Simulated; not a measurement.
# C₂H₈BNO₂: reading failed and doubtful runs

Aim: try 3 inputs for C₂H₈BNO₂ as typed, read how each ends, and find what has to change.

Method: the settings change from run to run; program: unnamed code, Gaussian basis.

## 1. The geometry

An earlier PBE0-D4 in a triple-zeta def2 set relaxation fixed the geometry.

14 atoms, charge 0, spin multiplicity 1.

Atoms are counted from 1 here; the program's logs count them from 0.

Bond lengths: C1–N2 1.436 Å, C1–H7 1.092 Å, C1–H8 1.098 Å, C1–H9 1.098 Å, N2–C3 1.442 Å, N2–B4 1.415 Å, C3–H10 1.088 Å, C3–H11 1.098 Å, C3–H12 1.098 Å, B4–O5 1.375 Å, B4–O6 1.379 Å, O5–H13 0.959 Å, O6–H14 0.957 Å. Angles: N2–C1–H7 112.0°, N2–C1–H8 111.5°, N2–C1–H9 111.4°, H7–C1–H8 107.2°, H7–C1–H9 107.1°, H8–C1–H9 107.4°, C1–N2–C3 113.4°, C1–N2–B4 124.9°, C3–N2–B4 121.7°, N2–C3–H10 110.0°, N2–C3–H11 111.1°, N2–C3–H12 111.1°, H10–C3–H11 108.5°, H10–C3–H12 108.5°, H11–C3–H12 107.5°, N2–B4–O5 118.7°, N2–B4–O6 124.6°, O5–B4–O6 116.7° and more.

As a file:

```tsv
atom	x (Å)	y (Å)	z (Å)
C1	-0.80374	-0.98923	0.84239
N2	0.09499	-0.15604	0.09488
C3	1.46761	-0.59365	0.15909
B4	-0.28707	0.98725	-0.64568
O5	0.68290	1.69409	-1.31627
O6	-1.57981	1.45727	-0.74933
H7	-1.83492	-0.63606	0.78105
H8	-0.79284	-2.02370	0.47396
H9	-0.53378	-1.01682	1.90645
H10	2.09909	0.07410	-0.42270
H11	1.83121	-0.60294	1.19489
H12	1.57718	-1.61118	-0.23824
H13	0.29997	2.44240	-1.77783
H14	-2.23358	0.94542	-0.27396
```

## 2. Try 1

Contents of in.yaml:

```yaml
crystal:
  periodic: [false, false, false]
  atoms:
    - {symbol: C, position_ang: [-0.765716, -0.907779, 0.745369]}
    - {symbol: N, position_ang: [0.144199, -0.184853, 0.057025]}
    - {symbol: C, position_ang: [1.434489, -0.414617, 0.253719]}
    - {symbol: B, position_ang: [-0.286968, 1.174335, -0.883920]}
    - {symbol: O, position_ang: [0.770620, 1.694513, -1.529873]}
    - {symbol: O, position_ang: [-1.423169, 1.483505, -0.707713]}
    - {symbol: H, position_ang: [-1.976506, -0.623581, 0.816352]}
    - {symbol: H, position_ang: [-0.893211, -2.005017, 0.426731]}
    - {symbol: H, position_ang: [-0.420415, -0.928306, 1.713918]}
    - {symbol: H, position_ang: [2.141012, 0.038212, -0.371578]}
    - {symbol: H, position_ang: [1.973853, -0.499913, 1.474323]}
    - {symbol: H, position_ang: [1.445749, -1.636035, -0.345183]}
    - {symbol: H, position_ang: [0.289651, 2.439515, -1.724177]}
    - {symbol: H, position_ang: [-2.257943, 1.051039, -0.217195]}
basis:
  gaussian: {orbitals: cc-pVTZ-DK, fitting: {mean_field: def2-universal-jkfit}}
magnetization: {spin_polarized: true, initial_magnetization: 2}
hamiltonian: {xc: {name: r2SCANh}}
scf: {lower_state_search: light}
relax: {f_tol: 0.001, max_steps: 1}
output: {forces: true}
```

Command:

```bash
> dft run in.yaml --threads 4 --pin off --events-out ev --progress --plain --max-ram 11315MiB
```

Output:

```text
Functional definition: r2SCANh
  name "r2SCANh"
  cite "Bursch, Neugebauer, Ehlert & Grimme, J. Chem. Phys. 156, 134105 (2022) doi:10.1063/5.0086040"
  cite "Furness, Kaplan, Ning, Perdew & Sun, J. Phys. Chem. Lett. 11, 8208 (2020) doi:10.1021/acs.jpclett.0c02405"
  cite "Furness, Kaplan, Ning, Perdew & Sun, J. Phys. Chem. Lett. 11, 9248 (2020) doi:10.1021/acs.jpclett.0c03077"
  parent r2scan
  parameter a = 0.1
  parameter k0 = 0.174
  parameter k1 = 0.065
  parameter a1 = 4.9479
  exchange = (1 - a)*r2scan_x(k0 = k0, k1 = k1, a1 = a1) + a*exact_x
  correlation = r2scan_c
600 factors; integrals over basis functions are off by at most 1.1e0 eV
mean field evaluation 1: about -8449.2566 eV, gradient 6.0e1 eV
mean field evaluation 2: about -8431.1396 eV, gradient 8.7e1 eV
mean field evaluation 4: about -8461.5144 eV, gradient 1.2e1 eV
mean field evaluation 8: about -8462.4858 eV, gradient 3.5e-1 eV
mean field evaluation 16: about -8462.4896 eV, gradient 3.4e-3 eV
mean field evaluation 32: about -8462.3815 eV, gradient 1.9e0 eV
mean field -8462.48961745 eV, -310.9907573598 hartree, gradient 5.2e-5 eV, S^2 2.014901; 3 other end points of the search recorded, 0 dependent functions left out
the calculation of the forces begins
reference -8462.48963326 eV, -310.9907579408 hartree; 25, 23 occupied and 267, 269 virtual orbitals, 600 factors
relax step   1: F+E_penalty+E_count = -8462.48961745 eV  Δ(F+E_penalty+E_count) = +0.000e0 eV  max|allowed force component| = 7.561e0 eV/Å  Δτ_max = 0.0000 Å  (71 SCF iters, accepted)
Error: geometry relaxation did not converge after 1 steps: max|allowed force component| = 7.56e0 eV/Å (threshold 1.0e-3). Raise `relax.max_steps` over both its present limit and 1, loosen `relax.f_tol`, or start from a geometry closer to equilibrium. Where this run's directory can be resumed (`checkpoint.write`), a resume goes on for up to `relax.max_steps` more
```

Run time: 13 s. Hardware: 4 threads of Arm Neoverse V2, shared host; peak memory 0.71 GiB.

Diagnosis: The run did not converge. The relaxation is allowed too few steps for its threshold. The start was also shaken off the relaxed geometry, so there is far to go. It also asks for charge 0 and multiplicity 3, another species or state than the molecule above. Fix: raise relax.max_steps, and set charge and spin to those of the species named.

## 3. Try 2

Contents of in.yaml:

```yaml
crystal:
  periodic: [false, false, false]
  atoms:
    - {symbol: C, position_ang: [-0.803744, -0.989228, 0.842392]}
    - {symbol: N, position_ang: [0.094987, -0.156040, 0.094878]}
    - {symbol: C, position_ang: [1.467613, -0.593646, 0.159093]}
    - {symbol: B, position_ang: [-0.287070, 0.987248, -0.645677]}
    - {symbol: O, position_ang: [0.682895, 1.694085, -1.316270]}
    - {symbol: O, position_ang: [-1.579808, 1.457266, -0.749326]}
    - {symbol: H, position_ang: [-1.834920, -0.636060, 0.781050]}
    - {symbol: H, position_ang: [-0.792837, -2.023696, 0.473963]}
    - {symbol: H, position_ang: [-0.533783, -1.016823, 1.906450]}
    - {symbol: H, position_ang: [2.099088, 0.074100, -0.422702]}
    - {symbol: H, position_ang: [1.831209, -0.602945, 1.194886]}
    - {symbol: H, position_ang: [1.577176, -1.611180, -0.238243]}
    - {symbol: H, position_ang: [0.299972, 2.442400, -1.777832]}
    - {symbol: H, position_ang: [-2.233579, 0.945419, -0.273960]}
basis:
  gaussian: {orbitals: cc-pVDZ}
hamiltonian: {xc: {name: B2PLYP}, dispersion: d2}
accuracy: high
scf: {lower_state_search: off}
output: {forces: true}
```

The command is unchanged.

Output:

```text
Error: YAML parse error: error: line 20 column 47: hamiltonian.dispersion: `d2` is not `none`, `rvv10`, `d3bj`, `d3bjatm`, `d4` or a map `{method: …, s8: …, a1: …, a2_bohr: …}` (numbers without units, a2 in bohr) or `{method: …, functional: …}`
  --> <input>:20:47
   |
18 | basis:
19 |   gaussian: {orbitals: cc-pVDZ}
20 | hamiltonian: {xc: {name: B2PLYP}, dispersion: d2}
   |                                               ^ hamiltonian.dispersion: `d2` is not `none`, `rvv10`, `d3bj`, `d3bjatm`, `d4` or a map `{method: …, s8: …, a1: …, a2_bohr: …}` (numbers without units, a2 in bohr) or `{method: …, functional: …}`
21 | accuracy: high
22 | scf: {lower_state_search: off}
   |
```

It took 0.05 s on 4 threads of Arm Neoverse V2, shared host.

What is wrong: Refused before any calculation. d2 isn't among the dispersion terms that the program offers. To mend it, name d3bj, d3bjatm, d4 or rvv10, or leave the key out.

## 4. Try 3

Contents of in.yaml:

```yaml
crystal:
  periodic: [false, false, false]
  atoms:
    - {symbol: C, position_ang: [-0.594647, -0.696760, 0.524307]}
    - {symbol: N, position_ang: [0.045298, -0.092445, 0.070956]}
    - {symbol: C, position_ang: [0.861693, -0.350771, 0.092393]}
    - {symbol: B, position_ang: [-0.175825, 0.716834, -0.373588]}
    - {symbol: O, position_ang: [0.398330, 1.002375, -0.808427]}
    - {symbol: O, position_ang: [-0.948569, 0.868952, -0.532569]}
    - {symbol: H, position_ang: [-1.111358, -0.457851, 0.468137]}
    - {symbol: H, position_ang: [-0.544944, -1.260729, 0.358929]}
    - {symbol: H, position_ang: [-0.423122, -0.676669, 1.144505]}
    - {symbol: H, position_ang: [1.485253, 0.014527, -0.279211]}
    - {symbol: H, position_ang: [1.275864, -0.448435, 0.856623]}
    - {symbol: H, position_ang: [0.923313, -1.124967, -0.124321]}
    - {symbol: H, position_ang: [0.223238, 1.692129, -1.204002]}
    - {symbol: H, position_ang: [-1.565971, 0.597499, -0.183268]}
basis:
  gaussian: {orbitals: def2-SVP, nuclear_model: gaussian}
magnetization: {spin_polarized: true, initial_magnetization: 0}
hamiltonian: {xc: {name: B97}}
```

Same command.

Output:

```text
Functional definition: B97
  name "B97"
  cite "Becke, J. Chem. Phys. 107, 8554 (1997) doi:10.1063/1.475007"
  parameter cx = 0.1943
  parameter cx0 = 0.8094
  parameter cx1 = 0.5073
  parameter cx2 = 0.7481
  parameter css0 = 0.1737
  parameter css1 = 2.3487
  parameter css2 = -2.4868
  parameter cos0 = 0.9454
  parameter cos1 = 0.7471
  parameter cos2 = -4.5961
  exchange = spin_sum(e_x_unif_s*poly(b97_u_x, cx0, cx1, cx2)) + cx*exact_x
  correlation = spin_sum(e_c_pw_same_spin*poly(b97_u_same, css0, css1, css2))
      + integral(e_c_pw_opposite_spin*poly(b97_u_opposite, cos0, cos1, cos2))
1392 factors; their error is unknown
mean field evaluation 1: about -8239.0940 eV, gradient 1.3e2 eV
mean field evaluation 2: about -7953.5722 eV, gradient 2.9e2 eV
mean field evaluation 4: about -8293.3029 eV, gradient 1.4e1 eV
mean field evaluation 8: about -8293.8227 eV, gradient 1.7e-1 eV
mean field evaluation 16: about -8293.8389 eV, gradient 9.6e-5 eV
mean field -8293.83889740 eV, -304.7929577134 hartree, gradient 3.4e-5 eV, S^2 0.000000; 0 other end points of the search recorded, 0 dependent functions left out
reference -8293.83891704 eV, -304.7929584352 hartree; 24, 24 occupied and 100, 100 virtual orbitals, 1392 factors
Total energy: -8293.83891704 eV, -304.7929584352 hartree
```

Run time: 5 s. Hardware: 4 threads of Arm Neoverse V2, shared host.

Diagnosis: The run converged, but a converged run isn't a right one. The geometry is squeezed well below its size. The shortest distance is 0.57 Å (C1–H7), against 0.96 Å in the relaxed molecule. Its coordinates are also moved off the relaxed structure (shortest distance 0.57 Å, against 0.96 Å), and have to be restored too. Its energy is no property of the relaxed molecule. To mend it, use the relaxed coordinates.

## 5. How the tries ended

```tsv
try	level	ended	cause	time
1	r2SCANh/cc-pVTZ-DK	not converged	the relaxation is allowed too few steps for its threshold	13 s
2	B2PLYP/cc-pVDZ	refused	d2 isn't among the dispersion terms that the program offers	0.05 s
3	B97/def2-SVP	converged	the geometry is squeezed well below its size	5 s
```

In words: 1 not converged, 1 refused, 1 converged. A refusal costs next to no computing time. The dangerous case is the input that converges on a wrong geometry, charge, spin, basis or grid: often only a look at the input shows it.
